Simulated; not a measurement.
This script for a test of the smearing width of ZrB2, space group P6/mmm with the program's Python interface holds a mistake.

Script `zrb2.py`:
```python
# -*- coding: utf-8 -*-
"""Smearing width test for ZrB2."""

import dft as az
import pandas as pd

cell = (
    az.Lattice.from_parameters(3.17, 3.17, 3.533, alpha=90.0, beta=90.0, gamma=120.0)
    .atom("Zr", (0.0, 0.0, 0.0))
    .atom("B", (1 / 3, 2 / 3, 0.5))
    .atom("B", (2 / 3, 1 / 3, 0.5))
)

setup = (
    cell.calculation()
    .functional("pbesol")
    .kpoints(12, 12, 9)
    .basis(16 * az.Ha)
)

row = []
for value in [0.5, 0.3, 0.2, 0.1]:
    rep = setup.occupations("cold", width=value).run(threads=1).report
    rows.append((value, rep["free_energy_ev"] / len(rep["lattice"]["sites"]), rep["n_iterations"], rep["n_kpoints"]))

table = pd.DataFrame(rows, columns=["width (eV)", "F/atom (eV)", "iterations", "k-points"])
print(table.round(5).to_string(index=False))

# the last row is the reference
for row in rows[:-1]:
    shift = 1000 * (row[1] - rows[-1][1])
    print(f"{row[0]}: {shift:+.2f} meV/atom" + ("  (within 2 meV)" if abs(shift) < 2 else ""))
```

```console
$ python zrb2.py
Traceback (most recent call last):
  File "zrb2.py", line 24, in <module>
    rows.append((value, rep["free_energy_ev"] / len(rep["lattice"]["sites"]), rep["n_iterations"], rep["n_kpoints"]))
    ^^^^
NameError: name 'rows' is not defined. Did you mean: 'row'?
```

Why does it end like this?

The fault: a variable's name is misspelt. The change:

`zrb2.py`:
```python
# -*- coding: utf-8 -*-
"""Smearing width test for ZrB2."""

import dft as az
import pandas as pd

cell = (
    az.Lattice.from_parameters(3.17, 3.17, 3.533, alpha=90.0, beta=90.0, gamma=120.0)
    .atom("Zr", (0.0, 0.0, 0.0))
    .atom("B", (1 / 3, 2 / 3, 0.5))
    .atom("B", (2 / 3, 1 / 3, 0.5))
)

setup = (
    cell.calculation()
    .functional("pbesol")
    .kpoints(12, 12, 9)
    .basis(16 * az.Ha)
)

rows = []
for value in [0.5, 0.3, 0.2, 0.1]:
    rep = setup.occupations("cold", width=value).run(threads=1).report
    rows.append((value, rep["free_energy_ev"] / len(rep["lattice"]["sites"]), rep["n_iterations"], rep["n_kpoints"]))

table = pd.DataFrame(rows, columns=["width (eV)", "F/atom (eV)", "iterations", "k-points"])
print(table.round(5).to_string(index=False))

# the last row is the reference
for row in rows[:-1]:
    shift = 1000 * (row[1] - rows[-1][1])
    print(f"{row[0]}: {shift:+.2f} meV/atom" + ("  (within 2 meV)" if abs(shift) < 2 else ""))
```

With that change:

Output of `python zrb2.py`:
```text
 width (eV)  F/atom (eV)  iterations  k-points
        0.5  -1479.07181           6        95
        0.3  -1479.07288           6        95
        0.2  -1479.07278           5        95
        0.1  -1479.07262           6        95
0.5: +0.81 meV/atom  (within 2 meV)
0.3: -0.26 meV/atom  (within 2 meV)
0.2: -0.17 meV/atom  (within 2 meV)
```

Notes:
- The starting cell is as deposited in a crystallographic database; the results hold for this polymorph, which needn't be the stable one.
- It ran for 6.7 s on 1 thread of Arm Neoverse V2, on a shared host, peak memory 0.43 GiB.
